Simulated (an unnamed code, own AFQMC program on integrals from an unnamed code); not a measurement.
# GaNH4SO (singlet): AFQMC on the coupled-cluster ladder, def2-TZVP

How near does AFQMC come to the top of the ladder for GaNH4SO (singlet)?

Method: def2-TZVP, frozen cores; program: unnamed code, Gaussian basis, and an in-house AFQMC program on its integrals; all values are calculated.

The runs, in order: CCSD(T) on RHF; PBE (unrestricted); CCSD(T) on RHF; r2SCAN (unrestricted); PBE0 (unrestricted); CCSD(T) on RHF; B3LYP (unrestricted); wB97M-V (unrestricted); B2PLYP (unrestricted); Phaseless AFQMC, CISD trial on RHF; UHF.

1 further run of the same task is left out (it didn't finish).

## 1. The system

The geometry is a PBE0/def2-SVP stationary point (not a proven minimum). No spin-orbit coupling is included. The filled d shell of Ga may be among the frozen orbitals whatever the setting's name suggests; the logs give the count.

8 atoms, charge 0, spin multiplicity 1.

Atoms are counted from 1 here; the program's logs count them from 0.

Bond lengths: N1–Ga2 1.806 Å, N1–H5 1.012 Å, N1–H6 1.012 Å, Ga2–O3 1.785 Å, Ga2–S4 2.196 Å, O3–H7 0.962 Å, S4–H8 1.352 Å. Angles: Ga2–N1–H5 124.3°, Ga2–N1–H6 122.8°, H5–N1–H6 112.0°, N1–Ga2–O3 122.3°, N1–Ga2–S4 122.3°, O3–Ga2–S4 115.4°, Ga2–O3–H7 115.0°, Ga2–S4–H8 91.9°.

## 2. CCSD(T) on RHF

Contents of in.yaml:

```yaml
crystal:
  periodic: [false, false, false]
  atoms:
    - {symbol: N, position_ang: [1.481158, 0.048953, 0.615221]}
    - {symbol: Ga, position_ang: [-0.207431, 0.088323, -0.024124]}
    - {symbol: O, position_ang: [-0.816022, -1.122382, -1.185645]}
    - {symbol: S, position_ang: [-1.640813, 1.652553, 0.540999]}
    - {symbol: H, position_ang: [2.134767, -0.705674, 0.451151]}
    - {symbol: H, position_ang: [1.816372, 0.693737, 1.319381]}
    - {symbol: H, position_ang: [-0.174876, -1.788244, -1.452097]}
    - {symbol: H, position_ang: [-2.593155, 1.132723, -0.264876]}
basis:
  gaussian: {orbitals: def2-TZVP}
magnetization: {spin_polarized: false}
correlation: {method: ccsd_t, electrons: outside_noble_gas, hamiltonian_folder: ham}
```

Started as:

```
$ dft run in.yaml --threads 1 --pin off --events-out ev --progress --plain --max-ram 16896MiB --backend cuda --devices 0, --max-vram 18GiB
```

Output:

```text
Functional definition: HF
  name "HF"
  cite "Fock, Z. Phys. 61, 126 (1930) doi:10.1007/BF01340294"
  parent pbe
  exchange = exact_x
  correlation = 0
1143 factors; integrals over basis functions are off by at most 1.2e-3 eV
mean field evaluation 1: about -66733.2979 eV, gradient 5.1e1 eV
mean field evaluation 2: about -66733.4255 eV, gradient 5.1e1 eV
mean field evaluation 4: about -66738.2600 eV, gradient 3.7e0 eV
mean field evaluation 8: about -66738.3211 eV, gradient 4.6e-1 eV
mean field evaluation 16: about -66733.2978 eV, gradient 5.1e1 eV
mean field -66738.32197438 eV, -2452.5880956990 hartree, gradient 2.8e-6 eV, S^2 0.000000; 0 other end points of the search recorded, 0 dependent functions left out
21 core orbitals not correlated, not the lowest: weight in the atoms' cores, before any rotation towards them, 0.818 or more for the frozen orbitals, at most 0.176 for the correlated occupied ones
reference -66738.32197438 eV, -2452.5880956990 hartree; 12, 12 occupied and 138, 138 virtual orbitals, 1143 factors
second order -19.02027001 eV of doubles, -0.00000000 eV of singles
cycle   1  -19.31825124 eV  change   -3.0e-1 eV  update   9.3e-2
cycle   2  -19.74863246 eV  change   -4.3e-1 eV  update   2.8e-2
cycle   3  -19.85533976 eV  change   -1.1e-1 eV  update   1.5e-2
cycle   4  -19.84729276 eV  change    8.0e-3 eV  update   3.7e-3
cycle   5  -19.84607760 eV  change    1.2e-3 eV  update   1.6e-3
cycle   6  -19.84639499 eV  change   -3.2e-4 eV  update   5.1e-4
cycle   7  -19.84602713 eV  change    3.7e-4 eV  update   1.8e-4
cycle   8  -19.84601532 eV  change    1.2e-5 eV  update   5.4e-5
cycle   9  -19.84603411 eV  change   -1.9e-5 eV  update   1.9e-5
perturbative correction -0.76774393 eV, -0.0282140690 hartree
Total energy: -66758.93575242 eV, -2453.3456380695 hartree
```

It took 6 s on 1 × NVIDIA H100 80GB HBM3 with 1 thread of AMD EPYC 7R13 (Zen 3), shared host; peak host memory 0.81 GiB.

From the report: correlation -20.6138 eV; T1 0.012; largest double amplitude 0.03.

This run also writes the integrals to the folder ham.

## 3. PBE (unrestricted)

Changes to in.yaml since step 2:

```diff
@@ -13,3 +13,4 @@
   gaussian: {orbitals: def2-TZVP}
-magnetization: {spin_polarized: false}
-correlation: {method: ccsd_t, electrons: outside_noble_gas, hamiltonian_folder: ham}
+magnetization: {spin_polarized: true, initial_magnetization: 0}
+hamiltonian: {xc: {name: PBE}}
+output: {orbitals: {seedname: orbitals}}
```

Started as:

```
$ dft run in.yaml --threads 1 --pin off --events-out ev --progress --plain --max-ram 5632MiB --backend cpu
```

Output:

```text
Functional definition: PBE
  name "PBE"
  cite "Perdew, Burke & Ernzerhof, Phys. Rev. Lett. 77, 3865 (1996) doi:10.1103/PhysRevLett.77.3865"
  parent pbe
  parameter kappa = 0.804
  parameter beta = 0.06672455060314922
  exchange = pbe_x(kappa = kappa, mu = beta*pi^2/3)
  correlation = pbe_c(beta = beta)
1111 factors; their error is unknown
mean field evaluation 1: about -66785.1486 eV, gradient 7.4e1 eV
mean field evaluation 2: about -66675.5612 eV, gradient 1.6e2 eV
mean field evaluation 4: about -66801.7919 eV, gradient 2.1e1 eV
mean field evaluation 8: about -66803.4694 eV, gradient 3.5e-1 eV
mean field evaluation 16: about -66803.4504 eV, gradient 3.7e-3 eV
mean field -66803.45038566 eV, -2454.9815206681 hartree, gradient 2.4e-5 eV, S^2 0.000000; 0 other end points of the search recorded, 0 dependent functions left out
reference -66803.45042380 eV, -2454.9815220695 hartree; 33, 33 occupied and 138, 138 virtual orbitals, 1111 factors
Total energy: -66803.45042380 eV, -2454.9815220695 hartree
```

Wall time 6 s (1 thread of AMD EPYC 7R13 (Zen 3), shared host); peak memory 0.72 GiB.

From the report: ⟨S²⟩ of the determinant 0.000 (pure singlet: 0.00).

## 4. CCSD(T) on RHF

Changes to in.yaml since step 3:

```diff
@@ -12,5 +12,4 @@
 basis:
-  gaussian: {orbitals: def2-TZVP}
-magnetization: {spin_polarized: true, initial_magnetization: 0}
-hamiltonian: {xc: {name: PBE}}
-output: {orbitals: {seedname: orbitals}}
+  gaussian: {orbitals: def2-TZVPP}
+magnetization: {spin_polarized: false}
+correlation: {method: ccsd_t, electrons: outside_noble_gas}
```

Started as:

```
$ dft run in.yaml --threads 1 --pin off --events-out ev --progress --plain --max-ram 16896MiB --backend cuda --devices 0, --max-vram 18GiB
```

Output, cut to the lines that bear on the results:

```text
Functional definition: HF
  name "HF"
  cite "Fock, Z. Phys. 61, 126 (1930) doi:10.1007/BF01340294"
  parent pbe
[...]
1263 factors; integrals over basis functions are off by at most 9.6e-4 eV
[...]
mean field -66738.43402252 eV, -2452.5922133923 hartree, gradient 2.2e-6 eV, S^2 0.000000; 0 other end points of the search recorded, 0 dependent functions left out
21 core orbitals not correlated, not the lowest: weight in the atoms' cores, before any rotation towards them, 0.817 or more for the frozen orbitals, at most 0.176 for the correlated occupied ones
reference -66738.43402252 eV, -2452.5922133923 hartree; 12, 12 occupied and 175, 175 virtual orbitals, 1263 factors
second order -19.44697645 eV of doubles, -0.00000000 eV of singles
cycle   1  -19.68858641 eV  change   -2.4e-1 eV  update   9.3e-2
[...]
cycle   9  -20.21653855 eV  change   -1.8e-5 eV  update   2.0e-5
perturbative correction -0.79966953 eV, -0.0293873132 hartree
Total energy: -66759.45023060 eV, -2453.3645447940 hartree
```

It took 4.3 s on 1 × NVIDIA H100 80GB HBM3 with 1 thread of AMD EPYC 7R13 (Zen 3), shared host; peak host memory 0.81 GiB.

From the report: correlation -21.0162 eV; T1 0.012; largest double amplitude 0.03.

## 5. r2SCAN (unrestricted)

Changes to in.yaml since step 4:

```diff
@@ -12,4 +12,4 @@
 basis:
-  gaussian: {orbitals: def2-TZVPP}
-magnetization: {spin_polarized: false}
-correlation: {method: ccsd_t, electrons: outside_noble_gas}
+  gaussian: {orbitals: def2-TZVP}
+magnetization: {spin_polarized: true, initial_magnetization: 0}
+hamiltonian: {xc: {name: r2SCAN}}
```

Started as:

```
$ dft run in.yaml --threads 1 --pin off --events-out ev --progress --plain --max-ram 5632MiB --backend cpu
```

Output:

```text
Functional definition: r2SCAN
  name "r2SCAN"
  cite "Furness, Kaplan, Ning, Perdew & Sun, J. Phys. Chem. Lett. 11, 8208 (2020) doi:10.1021/acs.jpclett.0c02405"
  cite "Furness, Kaplan, Ning, Perdew & Sun, J. Phys. Chem. Lett. 11, 9248 (2020) doi:10.1021/acs.jpclett.0c03077"
  parent r2scan
  parameter k0 = 0.174
  parameter k1 = 0.065
  parameter a1 = 4.9479
  exchange = r2scan_x(k0 = k0, k1 = k1, a1 = a1)
  correlation = r2scan_c
1111 factors; their error is unknown
mean field evaluation 1: about -66802.1324 eV, gradient 6.7e1 eV
mean field evaluation 2: about -66752.3085 eV, gradient 1.2e2 eV
mean field evaluation 4: about -66816.8374 eV, gradient 1.1e1 eV
mean field evaluation 8: about -66817.2986 eV, gradient 1.2e-1 eV
mean field evaluation 16: about -66817.2713 eV, gradient 4.6e-4 eV
mean field -66817.27130887 eV, -2455.4894302277 hartree, gradient 3.2e-5 eV, S^2 0.000000; 0 other end points of the search recorded, 0 dependent functions left out
reference -66817.27132177 eV, -2455.4894307019 hartree; 33, 33 occupied and 138, 138 virtual orbitals, 1111 factors
Total energy: -66817.27132177 eV, -2455.4894307019 hartree
```

Wall time 12 s (1 thread of AMD EPYC 7R13 (Zen 3), shared host); peak memory 0.72 GiB.

From the report: ⟨S²⟩ of the determinant 0.000 (pure singlet: 0.00).

## 6. PBE0 (unrestricted)

Changes to in.yaml since step 5:

```diff
@@ -14,2 +14,3 @@
 magnetization: {spin_polarized: true, initial_magnetization: 0}
-hamiltonian: {xc: {name: r2SCAN}}
+hamiltonian: {xc: {name: PBE0}}
+output: {orbitals: {seedname: orbitals}}
```

Same command.

Output:

```text
Functional definition: PBE0
  name "PBE0"
  cite "Adamo & Barone, J. Chem. Phys. 110, 6158 (1999) doi:10.1063/1.478522"
  cite "Perdew, Burke & Ernzerhof, Phys. Rev. Lett. 77, 3865 (1996) doi:10.1103/PhysRevLett.77.3865"
  parent pbe
  parameter a = 0.25
  parameter kappa = 0.804
  parameter beta = 0.06672455060314922
  exchange = (1 - a)*pbe_x(kappa = kappa, mu = beta*pi^2/3) + a*exact_x
  correlation = pbe_c(beta = beta)
1166 factors; their error is unknown
mean field evaluation 1: about -66793.2453 eV, gradient 6.0e1 eV
mean field evaluation 2: about -66769.6585 eV, gradient 9.5e1 eV
mean field evaluation 4: about -66805.1397 eV, gradient 5.6e0 eV
mean field evaluation 8: about -66805.2605 eV, gradient 2.4e-1 eV
mean field evaluation 16: about -66805.4751 eV, gradient 3.5e-4 eV
mean field -66805.47505620 eV, -2455.0559259381 hartree, gradient 2.1e-5 eV, S^2 0.000000; 0 other end points of the search recorded, 0 dependent functions left out
reference -66805.47508451 eV, -2455.0559269783 hartree; 33, 33 occupied and 138, 138 virtual orbitals, 1166 factors
Total energy: -66805.47508451 eV, -2455.0559269783 hartree
```

It took 9 s on 1 thread of AMD EPYC 7R13 (Zen 3), shared host; peak memory 0.72 GiB.

From the report: ⟨S²⟩ of the determinant 0.000 (pure singlet: 0.00).

## 7. CCSD(T) on RHF

Changes to in.yaml since step 6:

```diff
@@ -12,5 +12,4 @@
 basis:
-  gaussian: {orbitals: def2-TZVP}
-magnetization: {spin_polarized: true, initial_magnetization: 0}
-hamiltonian: {xc: {name: PBE0}}
-output: {orbitals: {seedname: orbitals}}
+  gaussian: {orbitals: "def2-QZVPP.json"}
+magnetization: {spin_polarized: false}
+correlation: {method: ccsd_t, electrons: outside_noble_gas}
```

Started as:

```
$ dft run in.yaml --threads 1 --pin off --events-out ev --progress --plain --max-ram 16896MiB --backend cuda --devices 0, --max-vram 18GiB
```

Output, cut to the lines that bear on the results:

```text
Functional definition: HF
  name "HF"
  cite "Fock, Z. Phys. 61, 126 (1930) doi:10.1007/BF01340294"
  parent pbe
[...]
2433 factors; integrals over basis functions are off by at most 9.2e-4 eV
[...]
mean field -66740.01889791 eV, -2452.6504564886 hartree, gradient 2.9e-6 eV, S^2 0.000000; 0 other end points of the search recorded, 0 dependent functions left out
21 core orbitals not correlated, not the lowest: weight in the atoms' cores, before any rotation towards them, 0.821 or more for the frozen orbitals, at most 0.172 for the correlated occupied ones
reference -66740.01889791 eV, -2452.6504564886 hartree; 12, 12 occupied and 360, 360 virtual orbitals, 2433 factors
second order -20.98126856 eV of doubles, -0.00000000 eV of singles
cycle   1  -20.98616662 eV  change   -4.9e-3 eV  update   9.3e-2
[...]
cycle   9  -21.53260460 eV  change   -2.0e-5 eV  update   2.0e-5
perturbative correction -0.92035835 eV, -0.0338225455 hartree
Total energy: -66762.47186086 eV, -2453.4755876577 hartree
```

Wall time 19 s (1 × NVIDIA H100 80GB HBM3 with 1 thread of AMD EPYC 7R13 (Zen 3), shared host); peak host memory 0.93 GiB.

From the report: correlation -22.4530 eV; T1 0.012; largest double amplitude 0.02.

[end of part 1 of 2]
